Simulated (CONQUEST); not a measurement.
ZrB: equation of state with PBEsol

ZrB:

```xyz
4
Lattice="3.2880 0.0000 0.0000 0.0000 3.2880 0.0000 0.0000 0.0000 4.6500" Properties=species:S:1:pos:R:3 pbc="T T T"
Zr    0.0000    0.0000    0.0000
Zr    1.6440    1.6440    2.3250
B     0.0000    0.0000    2.3250
B     1.6440    1.6440    0.0000
```

```yaml
Program: CONQUEST 1.3
Task: equation of state
Functional: PBEsol
Potentials_or_basis: PseudoDojo NC PBEsol, DZP, grid of 32 × 32 × 48 points
k_mesh: 8 × 8 × 6
Occupations: fermi-dirac, width 0.05 eV
Spin: no spin polarisation
Solver: diagonalisation
SCF_tolerance: 1e-06
```

| Quantity | Value |
| --- | --- |
| Equilibrium volume | 14.45 Å³/atom (rough: see the caveat) |
| Bulk modulus | 176 GPa (rough) |

Energy against volume, from the lowest point:
| volume (Å³/atom) | energy (meV/atom) |
| --- | --- |
| 11.814 | 301.35 |
| 12.065 | 227.90 |
| 12.317 | 164.68 |
| 12.568 | 111.05 |
| 12.819 | 66.30 |
| 13.071 | 29.26 |
| 13.322 | 0.00 |

All runs of the series together: 26 min on 1 thread of Intel(R) Xeon(R) Platinum 8259CL CPU @ 2.50GHz (Skylake/Cascade Lake) (shared host).

Caveat: the minimum lies near or beyond the end of the volumes run; the DZP basis gives volumes some 2 % larger than converged bases do, and moduli off by several per cent; the basis of atomic orbitals isn't converged, which shifts pressures, moduli and gaps.
